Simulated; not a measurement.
# CsHO: structure types compared, part 2 of 3

2 trial structures of CsHO are relaxed, then compared.

DFT PBE, scalar-relativistic, plane waves, PAW. The steps go on from the part before.

### 5 Relaxation repeated from the new cell (candidate A)

The input, input.yaml:

```yaml
crystal:
  lattice:
    - [2.2225531289, -5.8705452902, 0.0]
    - [2.2225531289, 5.8705452902, 0.0]
    - [0.0, 0.0, 4.5568811873]
  atoms:
    - { symbol: Cs, position: [0.8612862588, 0.1387137412, 0.7222286671] }
    - { symbol: Cs, position: [0.1387137412, 0.8612862588, 0.2222286671] }
    - { symbol: H, position: [0.5398295507, 0.4601704493, 0.6205296207] }
    - { symbol: H, position: [0.4601704493, 0.5398295507, 0.1205296207] }
    - { symbol: O, position: [0.6007395602, 0.3992604398, 0.7669567122] }
    - { symbol: O, position: [0.3992604398, 0.6007395602, 0.2669567122] }
basis:
  ecutwfc: 420
kpoints:
  mp_grid: { grid: [6, 6, 6] }
hamiltonian:
  xc: pbe
scf:
  occupations: { method: gaussian, width: 0.02 }
output:
  forces: true
  stress: true
  eigenvalues: true
relax:
  adjacent_minimum: "off"
  f_tol: 0.01
  max_steps: 80
  cell: { stress_tol: 0.05 }
```

The run is started by

```console
$ dft run input.yaml --threads 1 --pin off --max-ram 2560MiB --backend cpu --events-out ev --progress --plain --runs-dir out
```

Log, shortened:

```text
Warning: RAYON_NUM_THREADS=1 ignored (pool sized by the plan → 1); use --threads N
[...]
Pseudopotentials: kind: paw
Pseudopotential: Cs, paw, valence charge 9, recommended cutoff 420 eV (normal), Cs.paw
Pseudopotential: H, paw, valence charge 1, recommended cutoff 420 eV (normal), H.paw
Pseudopotential: O, paw, valence charge 6, recommended cutoff 420 eV (normal), O.paw
Functional definition: PBE
[...]
Crystal: 6 atoms, lattice volume = 118.913 Å³
[...]
    - [0.0, 0.0, 4.5568811873]
  atoms:
    - { symbol: Cs, position: [0.8612862588, 0.13871374120000002, 0.7222286671000001] }
    - { symbol: Cs, position: [0.13871374120000002, 0.8612862588, 0.22222866710000003] }
    - { symbol: H, position: [0.5398295507, 0.4601704493, 0.6205296207000001] }
    - { symbol: H, position: [0.4601704493, 0.5398295507, 0.12052962070000002] }
    - { symbol: O, position: [0.6007395601999999, 0.39926043979999987, 0.7669567122000001] }
    - { symbol: O, position: [0.39926043979999987, 0.6007395601999999, 0.2669567122] }
```

Run time: 32 s. Hardware: 1 thread of Oxide Virtual Turin-like (Zen 5), shared host; peak memory 0.47 GiB.

The steps of the relaxation:

| step | energy from step 1 (eV/cell) | largest force component (eV/Å) | pressure (GPa) | volume (Å³) |
| --- | --- | --- | --- | --- |
| 1 | 0.0000 | 0.0010 | 0.01 | 118.91 |
| 2 | 0.0000 | 0.0010 | 0.01 | 118.91 |

Step 1 is the start. Step 2 repeats the geometry before it on a plane-wave basis chosen anew for that cell, so its energy need not be comparable with the rows above.

Lengths and angles in the start's conventional setting:

|  | before | after | change |
| --- | --- | --- | --- |
| a (Å) | 4.445 | 4.445 | 0.0 % |
| b (Å) | 11.741 | 11.741 | 0.0 % |
| c (Å) | 4.557 | 4.557 | 0.0 % |
| volume (Å³/atom) | 19.82 | 19.82 | 0.0 % |
| shortest distance (Å) | 0.978 | 0.978 | 0.0 % |
| space group (0.01 Å) | Cmc2_1 | Cmc2_1 | same |

Forces and stress were held to the start's 4 operations: a distortion of lower symmetry was not tested.

### 6 The same system, input altered

Edit input.yaml of step 5 so:

```diff
@@ -6,3 +6,3 @@
   atoms:
-    - { symbol: Cs, position: [0.8612862588, 0.1387137412, 0.7222286671] }
+    - { symbol: cs, position: [0.8612862588, 0.1387137412, 0.7222286671] }
     - { symbol: Cs, position: [0.1387137412, 0.8612862588, 0.2222286671] }
@@ -20,6 +20,7 @@
   occupations: { method: gaussian, width: 0.02 }
+  max_iter: 80
 output:
   forces: true
+  eigenvalues: true
   stress: true
-  eigenvalues: true
 relax:
```

The run is started by

```console
$ dft run input.yaml --threads 1 --pin off --max-ram 2560MiB --backend cpu --events-out ev --progress --plain --runs-dir out
```

Log:

```text
Error: YAML parse error: error: line 7 column 17: `cs` is not an element symbol (H … Og, case-exact)
 --> <input>:7:17
  |
5 |     - [0.0, 0.0, 4.5568811873]
6 |   atoms:
7 |     - { symbol: cs, position: [0.8612862588, 0.1387137412, 0.7222286671] }
  |                 ^ `cs` is not an element symbol (H … Og, case-exact)
8 |     - { symbol: Cs, position: [0.1387137412, 0.8612862588, 0.2222286671] }
9 |     - { symbol: H, position: [0.5398295507, 0.4601704493, 0.6205296207] }
  |
```

Wall time 0.06 s (1 thread of Oxide Virtual Turin-like (Zen 5), shared host); peak memory 0.026 GiB.

### 7 Reading the log

Nothing was computed: the input was turned down at the start. Its message: «line 7 column 17: `cs` is not an element symbol (H … Og, case-exact)»

An atom's symbol is no element symbol as the program reads them.

The cure: mend the symbol.

### 8 Candidate B: structure listed in a database for this formula (P2_12_12_1, No. 19)

It takes space group P2_12_12_1 (No. 19, orthorhombic). Conventional cell: a = 4.413 Å, b = 4.469 Å, c = 13.189 Å, α = 90.00°, β = 90.00°, γ = 90.00°. Cs (site symmetry 1) is surrounded by 3 H at 2.75 to 3.11 Å and 5 O at 3.08 to 3.24 Å. Around H (site symmetry 1) lie 1 O at 0.97 Å. O (site symmetry 1) is surrounded by 1 H at 0.97 Å.

```
Cs H O
1.0
     4.41278    0.00000    0.00000
     0.00000    4.46864    0.00000
     0.00000    0.00000   13.18941
Cs H O
4 4 4
Cartesian
  1.1093 4.4348 8.5775
  3.3157 2.2681 4.6119
  3.3035 2.2005 11.2066
  1.0971 0.0338 1.9828
  1.5703 4.4539 12.4683
  3.7767 2.2491 0.7211
  2.8425 2.2195 7.3158
  0.6361 0.0148 5.8736
  1.0340 4.4635 11.6594
  3.2404 2.2395 1.5300
  3.3788 2.2291 8.1247
  1.1724 0.0052 5.0647
```

### 9 Probe: one point at the start (candidate B)

The input, input.yaml:

```yaml
crystal:
  lattice:
    - [4.412783, 0.0, 0.0]
    - [0.0, 4.468636, 0.0]
    - [0.0, 0.0, 13.189411]
  atoms:
    - { symbol: Cs, position: [0.251378, 0.992436, 0.650336] }
    - { symbol: Cs, position: [0.751378, 0.507564, 0.349664] }
    - { symbol: Cs, position: [0.748622, 0.492436, 0.849664] }
    - { symbol: Cs, position: [0.248622, 0.007564, 0.150336] }
    - { symbol: H, position: [0.355856, 0.996694, 0.94533] }
    - { symbol: H, position: [0.855856, 0.503306, 0.05467] }
    - { symbol: H, position: [0.644144, 0.496694, 0.55467] }
    - { symbol: H, position: [0.144144, 0.003306, 0.44533] }
    - { symbol: O, position: [0.234318, 0.998842, 0.883999] }
    - { symbol: O, position: [0.734318, 0.501158, 0.116001] }
    - { symbol: O, position: [0.765682, 0.498842, 0.616001] }
    - { symbol: O, position: [0.265682, 0.001158, 0.383999] }
basis:
  ecutwfc: 420
kpoints:
  mp_grid: { grid: [4, 4, 2] }
hamiltonian:
  xc: pbe
scf:
  occupations: { method: gaussian, width: 0.1 }
  lower_state_search: "off"
output:
  forces: true
  stress: true
  eigenvalues: true
```

The run is started by

```console
$ dft run input.yaml --threads 1 --pin off --max-ram 2560MiB --backend cpu --events-out ev --progress --plain --runs-dir out
```

Log, shortened:

```text
[...]
SCF converged after 7 iterations
Free energy (F): -25021.329463 eV
[...]
E sigma→0 (E₀):  -25021.329463 eV
Fermi energy:    4.898404 eV
[...]
--- Forces (eV/Å), atoms counted from 1 ---
  atom   1  Cs    -0.03333237     0.01565177    -0.03336472
  atom   2  Cs    -0.03333237    -0.01565177     0.03336472
  atom   3  Cs     0.03333237     0.01565177     0.03336472
  atom   4  Cs     0.03333237    -0.01565177    -0.03336472
  atom   5  H     -0.05598094    -0.01626872    -0.16718667
  atom   6  H     -0.05598094     0.01626872     0.16718667
  atom   7  H      0.05598094    -0.01626872     0.16718667
  atom   8  H      0.05598094     0.01626872    -0.16718667
[...]
--- Stress (GPa, compression-positive) ---
       -0.094949       0.000000       0.000000
        0.000000       0.279821       0.000000
        0.000000       0.000000       0.487948
  P = ⅓ Tr σ = 0.2243 GPa (2.243 kbar)
--- Band table (eV; the first three rows and the last of 18) ---
[...]
```

Run time: 8.8 s. Hardware: 1 thread of Oxide Virtual Turin-like (Zen 5), shared host; peak memory 0.52 GiB.

The probe gives pressure 0.2 GPa, largest force 0.18 eV/Å, gap on this mesh 3.20 eV. By this gap the next run takes a mesh of 6×6×2 and a smearing of 0.02 eV.

[end of part 2 of 3]
